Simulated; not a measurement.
# Ca2As: relaxation and properties

Aim: for Ca2As, find the equilibrium cell and compute bands, density of states and charges.

Computed with an electronic-structure code (DFT r2SCAN, scalar-relativistic, plane waves, PAW, unless a step's input says otherwise).

### Step 1. The system as given

It takes space group I4/mmm (No. 139, tetragonal). The conventional cell has a = 4.630 Å, b = 4.630 Å, c = 15.560 Å, α = 90.00°, β = 90.00°, γ = 90.00°. Ca (site symmetry mmm) has 4 As at 3.13 Å and 8 Ca at 3.27 to 3.54 Å as nearest neighbours. Around Ca (site symmetry 4mm) lie 5 As at 3.00 to 3.32 Å. Around As (site symmetry 4mm) lie 9 Ca at 3.00 to 3.32 Å.

As a file:

```cif
data_structure
_symmetry_space_group_name_H-M 'I4/mmm'
_symmetry_Int_Tables_number 139
_cell_length_a 4.6300
_cell_length_b 4.6300
_cell_length_c 15.5600
_cell_angle_alpha 90.000
_cell_angle_beta 90.000
_cell_angle_gamma 90.000
_cell_volume 333.56
loop_
_atom_site_label
_atom_site_type_symbol
_atom_site_symmetry_multiplicity
_atom_site_Wyckoff_symbol
_atom_site_fract_x
_atom_site_fract_y
_atom_site_fract_z
_atom_site_occupancy
Ca1 Ca 4 c 0.00000 0.50000 0.00000 1
Ca2 Ca 4 e 0.00000 0.00000 0.32800 1
As1 As 4 e 0.00000 0.00000 0.13500 1
```

The structure comes from the Crystallography Open Database.

### Step 2. Quick check of gap, pressure and forces

Input file input.yaml:

```yaml
crystal:
  lattice:
    - [-2.315, 2.315, 7.78]
    - [2.315, -2.315, 7.78]
    - [2.315, 2.315, -7.78]
  atoms:
    - { symbol: Ca, position: [0.5, 0.0, 0.5] }
    - { symbol: Ca, position: [0.0, 0.5, 0.5] }
    - { symbol: Ca, position: [0.328, 0.328, 0.0] }
    - { symbol: Ca, position: [0.672, 0.672, 0.0] }
    - { symbol: As, position: [0.135, 0.135, 0.0] }
    - { symbol: As, position: [0.865, 0.865, 0.0] }
basis:
  ecutwfc: 500
kpoints:
  mp_grid: { grid: [6, 6, 6] }
hamiltonian:
  xc: r2scan
scf:
  occupations: { method: gaussian, width: 0.1 }
output:
  forces: true
  stress: true
  eigenvalues: true
```

The run is started by

```console
$ dft run input.yaml --threads 1 --pin off --max-ram 2560MiB --backend cpu --events-out ev --progress --plain --runs-dir out
```

The program printed (excerpt; [...] marks lines left out):

```text
[...]
SCF converged after 7 iterations
Free energy (F): -17022.483719 eV
[...]
E sigma→0 (E₀):  -17022.482806 eV
Entropy (-TS):   -0.001825 eV (-0.304 meV/atom)
Fermi energy:    8.107090 eV
[...]
--- Forces (eV/Å), atoms counted from 1 ---
  atom   1  Ca     0.00000000     0.00000000    -0.00000000
  atom   2  Ca     0.00000000     0.00000000    -0.00000000
  atom   3  Ca     0.00000000     0.00000000    -0.61431859
  atom   4  Ca     0.00000000     0.00000000     0.61431859
  atom   5  As    -0.00000000     0.00000000    -0.04540825
  atom   6  As     0.00000000     0.00000000     0.04540825
[...]
--- Stress (GPa, compression-positive) ---
       -1.254026       0.000000       0.000000
        0.000000      -1.254026       0.000000
        0.000000       0.000000       0.865725
  P = ⅓ Tr σ = -0.5474 GPa (-5.474 kbar)
--- Band table (eV; the first three rows and the last of 30) ---
[...]
```

Wall time 52 s (1 thread of Intel Xeon at 2.50GHz (Skylake/Cascade Lake), shared host); peak memory 0.86 GiB.

Read-out: pressure -0.5 GPa, largest force 0.61 eV/Å, gap on this mesh 0.17 eV. Stress or forces are large, so a loose relaxation on a coarse mesh comes first.

### Step 3. Rough relaxation on the coarse mesh

input.yaml: that of step 2 with these lines changed.

```diff
@@ -24 +24,6 @@
   eigenvalues: true
+relax:
+  adjacent_minimum: "off"
+  f_tol: 0.05
+  max_steps: 80
+  cell: { stress_tol: 0.5 }
```

The run is started by

```console
$ dft run input.yaml --threads 1 --pin off --max-ram 2560MiB --backend cpu --events-out ev --progress --plain --runs-dir out
```

The program printed:

```text
Warning: RAYON_NUM_THREADS=1 ignored (pool sized by the plan → 1); use --threads N
basis.fft_grid_basis auto: the FFT boxes are laid along the combinations [[1, 0, 1], [0, 1, 1], [0, 0, 1]] of the cell's own vectors, 4.630, 4.630 and 8.441 Å long. The dense box has 36×36×64 points. Along the cell's own vectors, as sized, it would have 64×64×64, 3.16 times as many. Of the 16 symmetry operations that the crystal satisfies within crystal.symmetry.tolerance (time reversal apart; of a slab, those that keep its plane) the dense box along the cell's own vectors carries 16, and the one as laid loses 12 of those. basis.fft_grid_basis: typed keeps the cell's own vectors: state it where this run's energies or levels are differenced outside the engine with another run's, or held beside a run that keeps those vectors.
Engine: dft, x86_64-unknown-linux-gnu
Pseudopotentials: kind: paw
Pseudopotential: Ca, paw, valence charge 10, recommended cutoff 500 eV (meta_gga), Ca.paw
Pseudopotential: As, paw, valence charge 15, recommended cutoff 500 eV (meta_gga), As.paw
Functional definition: r2SCAN
  parameter k0 = 0.174
  parameter k1 = 0.065
  parameter a1 = 4.9479
  exchange = r2scan_x(k0 = k0, k1 = k1, a1 = a1)
  correlation = r2scan_c
Crystal: 6 atoms, lattice volume = 166.779 Å³
Basis set: ecut = 500 eV, 4241 PW (Γ), FFT grids on a1+a3, a2+a3, a3, exchange–correlation on 144×144×256 points (64 copies of the dense FFT grid, shifted against one another)
Bands: 42, of which v1, the nominal top of the filled ones, is band 35 counted from 1 (34 counted from 0)
Symmetry: 16 space group operations
Space group: I4/mmm (ITA 139), of the structure as read, at distance tolerance 5.5e-5 Å
k-points: 30 of 216
Non-local potential: Ca, projectors of the file, l = 0: 3, l = 1: 2, l = 2: 2
Non-local potential: As, projectors of the file, l = 0: 2, l = 1: 2, l = 2: 3, l = 3: 1
PAW form: soft (Blöchl's): semilocal exchange-correlation on the pseudo side does not see the compensation charge
PAW frozen core: Ca, regenerated for the run's functional (the file was generated under x = pbe(κ = 0.804, μ = 0.2195149727645171), c = pbe(β = 0.06672455060314922))
PAW frozen core: As, regenerated for the run's functional (the file was generated under x = pbe(κ = 0.804, μ = 0.2195149727645171), c = pbe(β = 0.06672455060314922))
PAW one-centre angular grid: Ca, 302 points (default); XC on 160 Gauss nodes
PAW one-centre angular grid: As, 590 points (default); XC on 160 Gauss nodes
Initial density: superposition of atomic densities (neutral atoms: chi_scale 0, normalization atom), corrected by the library's trained network
Initial wavefunctions: pseudopotential atomic-orbital guess
Functional: x = r2scan, c = r2scan; τ floored in thin density (d = 2e-4 eV/Å³)
SCF iter   1: F=—  HF=-17022.311685 eV  |F-HF|=—  |Δ(HF+E_count)|=         —  Δρ=6.06e-3  dr2=1.08e-1  dr2_τ=1.66e-2  ethr=1.77e-3  ⟨swp⟩=10.9  Hψ=5901  notcnv=0
preconditioner: auto → Resta (q_TF=auto, 2.361 Å⁻¹)  ε∞=4.8  [insulator: Δε(μ)=0.153 eV  Ē_g=6.240 eV  σ=0.100 eV  W_gap=0.71  n_scr=32 (ndim 8)  ℏωp=12.2 eV  f_vac=0.000  D(μ)=0.50/eV (n_scr^D=0)  ε∞_Penn≈4.8]
SCF iter   2: F=—  HF=-17022.487065 eV  |F-HF|=—  |Δ(HF+E_count)|=   1.75e-1  Δρ=3.06e-3  dr2=2.61e-2  dr2_τ=4.47e-4  ethr=1.55e-4  ⟨swp⟩=3.2  Hψ=2711  notcnv=0  defer=62
SCF iter   3: F=—  HF=-17022.483307 eV  |F-HF|=—  |Δ(HF+E_count)|=   3.76e-3  Δρ=1.03e-3  dr2=2.38e-3  dr2_τ=9.29e-5  ethr=3.74e-5  ⟨swp⟩=3.0  Hψ=2321  notcnv=0  defer=62
SCF iter   4: F=—  HF=-17022.483492 eV  |F-HF|=—  |Δ(HF+E_count)|=   1.85e-4  Δρ=4.23e-4  dr2=3.06e-4  dr2_τ=1.46e-5  ethr=3.39e-6  ⟨swp⟩=2.0  Hψ=2128  notcnv=0  defer=62
SCF iter   5: F=—  HF=-17022.483577 eV  |F-HF|=—  |Δ(HF+E_count)|=   8.50e-5  Δρ=9.48e-5  dr2=2.37e-5  dr2_τ=5.56e-7  ethr=4.37e-7  ⟨swp⟩=2.0  Hψ=1468  notcnv=0  defer=62
SCF iter   6: F=—  HF=-17022.483718 eV  |F-HF|=—  |Δ(HF+E_count)|=   1.42e-4  Δρ=1.65e-5  dr2=5.54e-7  dr2_τ=1.79e-8  ethr=3.39e-8  ⟨swp⟩=2.0  Hψ=1526  notcnv=0  defer=62
SCF iter   7: F=-17022.483719 eV  HF=-17022.483719 eV  |F-HF|=5.11e-9  |Δ(HF+E_count)|=   3.69e-7  Δρ=4.11e-6  dr2=4.57e-8  dr2_τ=1.95e-9  ethr=1.43e-10  ⟨swp⟩=12.4  Hψ=5943  notcnv=0
SCF 1 converged in 7 iterations: F = -17022.483719 eV  dr2 = 4.57e-8
relax step   1: F+E_penalty+E_count = -17022.48371863 eV  Δ(F+E_penalty+E_count) = +0.000e0 eV  max|allowed force component| = 6.143e-1 eV/Å  Δτ_max = 0.0000 Å  P = -0.547 GPa  Ω = 166.779 Å³  (7 SCF iters, dr2 threshold 1.00e-7 eV, accepted)
Crystal: 6 atoms, lattice volume = 162.814 Å³
Basis set: ecut = 500 eV, 4161 PW (Γ), FFT grids on a1+a3, a2+a3, a3, exchange–correlation on 144×144×256 points (64 copies of the dense FFT grid, shifted against one another)
Initial density: handed on by an earlier stage of this run
Initial wavefunctions: those handed on with the density
iter 1 solved again at ethr=1.17e-3 eV; its pass at ethr=3.10e-3 eV (dr2=8.16e-1 eV) is discarded
SCF iter   1: F=—  HF=-17022.803295 eV  |F-HF|=—  |Δ(HF+E_count)|=         —  Δρ=1.04e-2  dr2=8.56e-1  dr2_τ=3.78e0  ethr=1.17e-3  ⟨swp⟩=1.1  Hψ=6987  notcnv=0
preconditioner: auto → Kerker (q_TF=auto, 2.370 Å⁻¹)  [metal: Δε(μ)=0.034 eV  Ē_g=6.094 eV  σ=0.100 eV  W_gap=0.19  n_scr=32 (ndim 8)  ℏωp=12.3 eV  f_vac=0.000  D(μ)=1.54/eV (n_scr^D=2)]
SCF iter   2: F=—  HF=-17022.541285 eV  |F-HF|=—  |Δ(HF+E_count)|=   2.62e-1  Δρ=4.89e-3  dr2=1.52e-1  dr2_τ=5.32e-3  ethr=1.17e-3  ⟨swp⟩=3.3  Hψ=2719  notcnv=0
preconditioner: auto → Resta (q_TF=auto, 2.370 Å⁻¹)  ε∞=5.0  [insulator: Δε(μ)=0.129 eV  Ē_g=6.169 eV  σ=0.100 eV  W_gap=0.51  n_scr=32 (ndim 8)  ℏωp=12.3 eV  f_vac=0.000  D(μ)=1.17/eV (n_scr^D=2)  ε∞_Penn≈5.0]
SCF iter   3: F=—  HF=-17022.531136 eV  |F-HF|=—  |Δ(HF+E_count)|=   1.01e-2  Δρ=1.60e-3  dr2=2.21e-2  dr2_τ=4.41e-4  ethr=2.17e-4  ⟨swp⟩=2.2  Hψ=1689  notcnv=0  defer=2
SCF iter   4: F=—  HF=-17022.528880 eV  |F-HF|=—  |Δ(HF+E_count)|=   2.26e-3  Δρ=6.57e-4  dr2=3.02e-3  dr2_τ=4.95e-5  ethr=3.16e-5  ⟨swp⟩=2.0  Hψ=1465  notcnv=0  defer=3
SCF iter   5: F=—  HF=-17022.528564 eV  |F-HF|=—  |Δ(HF+E_count)|=   3.16e-4  Δρ=3.07e-4  dr2=4.97e-4  dr2_τ=7.71e-6  ethr=4.32e-6  ⟨swp⟩=3.0  Hψ=2207  notcnv=0  defer=3
SCF iter   6: F=—  HF=-17022.528606 eV  |F-HF|=—  |Δ(HF+E_count)|=   4.21e-5  Δρ=9.00e-5  dr2=2.31e-5  dr2_τ=4.76e-7  ethr=7.10e-7  ⟨swp⟩=2.0  Hψ=2212  notcnv=0  defer=2
SCF iter   7: F=—  HF=-17022.528615 eV  |F-HF|=—  |Δ(HF+E_count)|=   8.41e-6  Δρ=2.30e-5  dr2=1.22e-6  dr2_τ=8.62e-8  ethr=3.30e-8  ⟨swp⟩=2.0  Hψ=1773  notcnv=0  defer=2
SCF iter   8: F=-17022.528615 eV  HF=-17022.528615 eV  |F-HF|=5.87e-8  |Δ(HF+E_count)|=   4.16e-7  Δρ=7.44e-6  dr2=2.36e-7  dr2_τ=8.89e-9  ethr=8.57e-10  ⟨swp⟩=9.6  Hψ=5687  notcnv=0
SCF 2 converged in 8 iterations: F = -17022.528615 eV  dr2 = 2.36e-7
relax step   2: F+E_penalty+E_count = -17022.52861522 eV  Δ(F+E_penalty+E_count) = -4.490e-2 eV  max|allowed force component| = 4.735e-1 eV/Å  Δτ_max = 0.1950 Å  P = +0.352 GPa  Ω = 162.814 Å³  energy of the carried Pulay correction = +4.338e-4 eV  (8 SCF iters, dr2 threshold 6.00e-7 eV, accepted)
Crystal: 6 atoms, lattice volume = 164.485 Å³
Basis set: ecut = 500 eV, 4217 PW (Γ), FFT grids on a1+a3, a2+a3, a3, exchange–correlation on 144×144×256 points (64 copies of the dense FFT grid, shifted against one another)
iter 1 solved again at ethr=1.46e-4 eV; its pass at ethr=3.10e-3 eV (dr2=1.02e-1 eV) is discarded
SCF iter   1: F=—  HF=-17022.491701 eV  |F-HF|=—  |Δ(HF+E_count)|=         —  Δρ=4.55e-3  dr2=8.86e-2  dr2_τ=7.40e-1  ethr=1.46e-4  ⟨swp⟩=1.1  Hψ=6623  notcnv=0
preconditioner: auto → Resta (q_TF=auto, 2.366 Å⁻¹)  ε∞=5.0  [insulator: Δε(μ)=0.283 eV  Ē_g=6.122 eV  σ=0.100 eV  W_gap=0.51  n_scr=32 (ndim 8)  ℏωp=12.3 eV  f_vac=0.000  D(μ)=1.08/eV (n_scr^D=2)  ε∞_Penn≈5.0]
SCF iter   2: F=—  HF=-17022.581078 eV  |F-HF|=—  |Δ(HF+E_count)|=   8.94e-2  Δρ=2.04e-3  dr2=1.03e-2  dr2_τ=6.68e-4  ethr=1.27e-4  ⟨swp⟩=2.0  Hψ=2520  notcnv=0
SCF iter   3: F=—  HF=-17022.579736 eV  |F-HF|=—  |Δ(HF+E_count)|=   1.34e-3  Δρ=6.22e-4  dr2=5.92e-4  dr2_τ=5.09e-5  ethr=1.47e-5  ⟨swp⟩=2.0  Hψ=1828  notcnv=0
SCF iter   4: F=—  HF=-17022.580050 eV  |F-HF|=—  |Δ(HF+E_count)|=   3.14e-4  Δρ=2.53e-4  dr2=1.09e-4  dr2_τ=7.50e-6  ethr=8.46e-7  ⟨swp⟩=2.7  Hψ=2069  notcnv=0
SCF iter   5: F=—  HF=-17022.580088 eV  |F-HF|=—  |Δ(HF+E_count)|=   3.80e-5  Δρ=4.45e-5  dr2=4.38e-6  dr2_τ=3.74e-7  ethr=1.56e-7  ⟨swp⟩=2.0  Hψ=2192  notcnv=0
SCF iter   6: F=—  HF=-17022.580086 eV  |F-HF|=—  |Δ(HF+E_count)|=   2.13e-6  Δρ=2.49e-5  dr2=1.31e-6  dr2_τ=4.78e-8  ethr=8.57e-10  ⟨swp⟩=8.4  Hψ=5577  notcnv=0
SCF iter   7: F=-17022.580087 eV  HF=-17022.580087 eV  |F-HF|=4.63e-8  |Δ(HF+E_count)|=   2.90e-7  Δρ=9.63e-6  dr2=1.95e-7  dr2_τ=9.91e-9  ethr=8.57e-10  ⟨swp⟩=5.2  Hψ=4447  notcnv=0
SCF 3 converged in 7 iterations: F = -17022.580087 eV  dr2 = 1.95e-7
relax step   3: F+E_penalty+E_count = -17022.58008658 eV  Δ(F+E_penalty+E_count) = -5.147e-2 eV  max|allowed force component| = 7.662e-3 eV/Å  Δτ_max = 0.0844 Å  P = -0.185 GPa  Ω = 164.485 Å³  energy of the carried Pulay correction = +2.497e-4 eV  (7 SCF iters, dr2 threshold 6.00e-7 eV, accepted)
Initial wavefunctions: pseudopotential atomic-orbital guess (no wavefunctions were taken with the density)
iter 1 solved again at ethr=2.30e-7 eV; its pass at ethr=3.10e-3 eV (dr2=1.61e-4 eV) is discarded
SCF iter   1: F=—  HF=-17022.579781 eV  |F-HF|=—  |Δ(HF+E_count)|=         —  Δρ=3.07e-5  dr2=2.82e-7  dr2_τ=5.85e-7  ethr=2.30e-7  ⟨swp⟩=3.4  Hψ=8993  notcnv=0
preconditioner: auto → Resta (q_TF=auto, 2.366 Å⁻¹)  ε∞=5.0  [insulator: Δε(μ)=0.279 eV  Ē_g=6.137 eV  σ=0.100 eV  W_gap=0.52  n_scr=32 (ndim 8)  ℏωp=12.3 eV  f_vac=0.000  D(μ)=1.05/eV (n_scr^D=2)  ε∞_Penn≈5.0]
SCF iter   2: F=—  HF=-17022.579867 eV  |F-HF|=—  |Δ(HF+E_count)|=   8.56e-5  Δρ=1.65e-5  dr2=1.07e-7  dr2_τ=6.96e-8  ethr=4.03e-10  ⟨swp⟩=2.0  Hψ=2313  notcnv=0
SCF iter   3: F=—  HF=-17022.579867 eV  |F-HF|=—  |Δ(HF+E_count)|=   6.67e-7  Δρ=1.63e-6  dr2=6.70e-9  dr2_τ=5.01e-10  ethr=1.53e-10  ⟨swp⟩=2.1  Hψ=1883  notcnv=0
SCF iter   4: F=-17022.579867 eV  HF=-17022.579867 eV  |F-HF|=2.27e-9  |Δ(HF+E_count)|=   4.10e-9  Δρ=1.03e-6  dr2=1.31e-9  dr2_τ=1.80e-10  ethr=8.57e-12  ⟨swp⟩=6.2  Hψ=4318  notcnv=0
SCF 4 converged in 4 iterations: F = -17022.579867 eV  dr2 = 1.31e-9
relax step   4: F+E_penalty+E_count = -17022.57986748 eV  Δ(F+E_penalty+E_count) = +2.191e-4 eV  max|allowed force component| = 7.477e-3 eV/Å  Δτ_max = 0.0000 Å  P = -0.185 GPa  Ω = 164.485 Å³  stress off target by 2.54e-1 GPa  SCF on the basis re-selected at this cell (its energy is not comparable with the rows above)  (4 SCF iters)
basis re-selected at this cell: Δ(F+E_penalty+E_count) = +2.191e-4 eV, ΔP = -0.001 GPa vs the last step (what re-selecting the basis moved, of the pressure what is left beyond the Pulay correction that the steps carried, after the strain that the cell walked since its last selection, with what the two solves' SCF thresholds leave and, on support functions, any second-order correction that the steps lacked; it is no measure of the basis error at this ecutwfc). This SCF's stress stands 2.54e-1 GPa from its target on what of the cell is left free (relax.cell.stress_tol is 5.00e-1 GPa) and its largest allowed force component is 7.48e-3 eV/Å (relax.f_tol is 5.00e-2 eV/Å): within both
SCF converged after 4 iterations
Free energy (F): -17022.579867 eV
Harris-Foulkes:  -17022.579867 eV  (|F-HF|=2.27e-9)
Internal energy: -17022.574612 eV  (E = F + TS)
E sigma→0 (E₀):  -17022.577240 eV
Entropy (-TS):   -0.005255 eV (-0.876 meV/atom)
Fermi energy:    8.314672 eV
--- Per-component energies (eV) ---
  E_band       = -1117.733159
  E_kinetic    = 1319.115756
  E_local      = -6845.043478  (includes V_loc(G=0)·N_el)
  E_nonlocal   = -1087.015623
  E_hartree    = 3095.804374
  E_xc         = -696.223532
  E_vxc        = -944.517884  (∫ρ·V_xc dr)
  E_paw        = -7151.583418  (= ΣΔE_a)
  E_vpaw       = 193.142414  (= ΣTr[D̂ρ^β])
  E_aug_tail   = -0.000029  (compensation charges beyond the density's cutoff)
  E_vtau       = 54.976256  (kinetic-family band-sum trace: ∫τ·v_τ [+ j·A + Jᵃ·Aᵃ] dr)
  E_ewald      = -5653.831186
  E_core_change = -3.797477  (= ΣΔE_core)
  E_smearing   = -0.005255  (= −TS)
  E_closure    = -0.000000  (closes the sum)
  Σ components = -17022.579867   (vs F -17022.579867, Δ=0.00e0)
--- Forces (eV/Å), atoms counted from 1 ---
  atom   1  Ca     0.00000000     0.00000000     0.00000000
  atom   2  Ca     0.00000000     0.00000000     0.00000000
  atom   3  Ca    -0.00000000     0.00000000     0.00747663
  atom   4  Ca    -0.00000000    -0.00000000    -0.00747663
  atom   5  As     0.00000000     0.00000000     0.00258600
  atom   6  As     0.00000000     0.00000000    -0.00258600
  max |Σ_I F_I| component: 8.67e-19 eV/Å
--- Stress (GPa, compression-positive) ---
       -0.254409       0.000000      -0.000000
        0.000000      -0.254409       0.000000
        0.000000       0.000000      -0.047026
  P = ⅓ Tr σ = -0.1853 GPa (-1.853 kbar)
--- Band table (eV; the first three rows and the last of 30) ---
  k-point 0: bands = ["-35.2711", "-35.2622", "-34.7880", "-34.6902", "-27.3408", "-27.3408", "-27.3396", "-27.3394", "-27.3304", "-27.3304", "-27.3303", "-27.3303", "-27.3282", "-27.3276", "-15.4204", "-15.4204", "-15.3862", "-15.3862", "-15.3856", "-15.3744", "-15.1122", "-15.1122", "-14.9479", "-14.8408", "-14.7175", "-14.7175", "-2.8616", "-2.3248", "4.1428", "6.2692", "6.2692", "6.4994", "6.5870", "6.7434", "6.7434", "9.0500", "9.6898", "9.7302", "9.7408", "10.0178", "10.0958", "10.0958"]
  k-point 1: bands = ["-35.2697", "-35.2630", "-34.7757", "-34.7023", "-27.3409", "-27.3408", "-27.3394", "-27.3393", "-27.3304", "-27.3303", "-27.3303", "-27.3303", "-27.3282", "-27.3276", "-15.4270", "-15.4253", "-15.4156", "-15.3858", "-15.3702", "-15.3606", "-15.1324", "-15.0091", "-14.9349", "-14.8537", "-14.8354", "-14.7055", "-2.6909", "-2.2826", "4.4531", "5.5414", "5.7475", "5.9364", "6.1152", "6.3877", "7.4680", "9.3924", "9.7332", "9.8269", "9.9592", "10.5559", "10.6500", "10.6576"]
  k-point 2: bands = ["-35.2669", "-35.2646", "-34.7507", "-34.7262", "-27.3409", "-27.3409", "-27.3392", "-27.3392", "-27.3304", "-27.3303", "-27.3303", "-27.3302", "-27.3281", "-27.3276", "-15.4404", "-15.4373", "-15.4140", "-15.3871", "-15.3801", "-15.3554", "-15.1831", "-15.0484", "-14.9066", "-14.8793", "-14.8008", "-14.6762", "-2.3766", "-2.2511", "4.8381", "5.2136", "5.3123", "5.4461", "5.4984", "6.1669", "7.9918", "8.8963", "9.3564", "9.5836", "10.3685", "10.5589", "11.3076", "11.6070"]
  k-point 29: bands = ["-35.2708", "-35.2625", "-34.7880", "-34.6902", "-27.3408", "-27.3408", "-27.3396", "-27.3394", "-27.3305", "-27.3305", "-27.3302", "-27.3302", "-27.3280", "-27.3278", "-15.4246", "-15.4246", "-15.4017", "-15.3816", "-15.3816", "-15.3535", "-15.1125", "-15.1125", "-14.9533", "-14.8408", "-14.7175", "-14.7175", "-2.6559", "-2.5551", "4.5662", "5.5749", "6.3054", "6.3054", "6.6662", "6.6662", "6.8637", "8.7137", "9.7468", "9.8501", "9.8928", "10.4682", "10.5531", "10.5531"]
--- Relaxed structure (3 steps of the walk, 3 accepted, 1 SCFs on fresh bases) ---
  F+E_penalty+E_count = -17022.57986748 eV   max|allowed force component| = 7.477e-3 eV/Å   (the final SCF, on the basis selected at the relaxed cell)
  cell:  # Å, volume = 164.4850 Å³
    - [-2.2830745576008127, 2.2830745576008127, 7.889074122132939]
    - [2.2830745576008127, -2.2830745576008127, 7.889074122132939]
    - [2.2830745576008127, 2.2830745576008127, -7.889074122132939]
  atoms:
    - { symbol: Ca, position: [0.5, -4.459443382973794e-19, 0.5] }
    - { symbol: Ca, position: [-4.459443382973797e-19, 0.5, 0.5] }
    - { symbol: Ca, position: [0.32089501829904704, 0.32089501829904704, -5.528513508538911e-34] }
    - { symbol: Ca, position: [0.6791049817009531, 0.6791049817009531, -5.573428256125571e-34] }
    - { symbol: As, position: [0.13421760313249603, 0.13421760313249603, 9.724272194780723e-35] }
    - { symbol: As, position: [0.8657823968675039, 0.8657823968675039, -6.352602431816491e-35] }
```

It took 3.7 min on 1 thread of Intel Xeon at 2.50GHz (Skylake/Cascade Lake), shared host; peak memory 0.88 GiB.

Relaxation path:

| step | E - E(step 1) (eV/cell) | largest force component (eV/Å) | pressure (GPa) | volume (Å³) |
| --- | --- | --- | --- | --- |
| 1 | 0.0000 | 0.6143 | -0.55 | 166.78 |
| 2 | -0.0449 | 0.4735 | 0.35 | 162.81 |
| 3 | -0.0964 | 0.0077 | -0.18 | 164.49 |
| 4 | -0.0961 | 0.0075 | -0.19 | 164.49 |

Step 1 is the start. Step 4 repeats the geometry before it on a plane-wave basis chosen anew for that cell, so its energy need not be comparable with the rows above.

Lengths and angles in the start's conventional setting:

|  | before | after | change |
| --- | --- | --- | --- |
| a (Å) | 4.630 | 4.566 | -1.4 % |
| b (Å) | 4.630 | 4.566 | -1.4 % |
| c (Å) | 15.560 | 15.778 | +1.4 % |
| volume (Å³/atom) | 27.80 | 27.41 | -1.4 % |
| shortest distance (Å) | 3.003 | 2.945 | -1.9 % |
| space group (0.01 Å) | I4/mmm | I4/mmm | same |

Forces and stress were held to the start's 16 operations: a distortion of lower symmetry was not tested.

(Continued in part 2 of 3.)
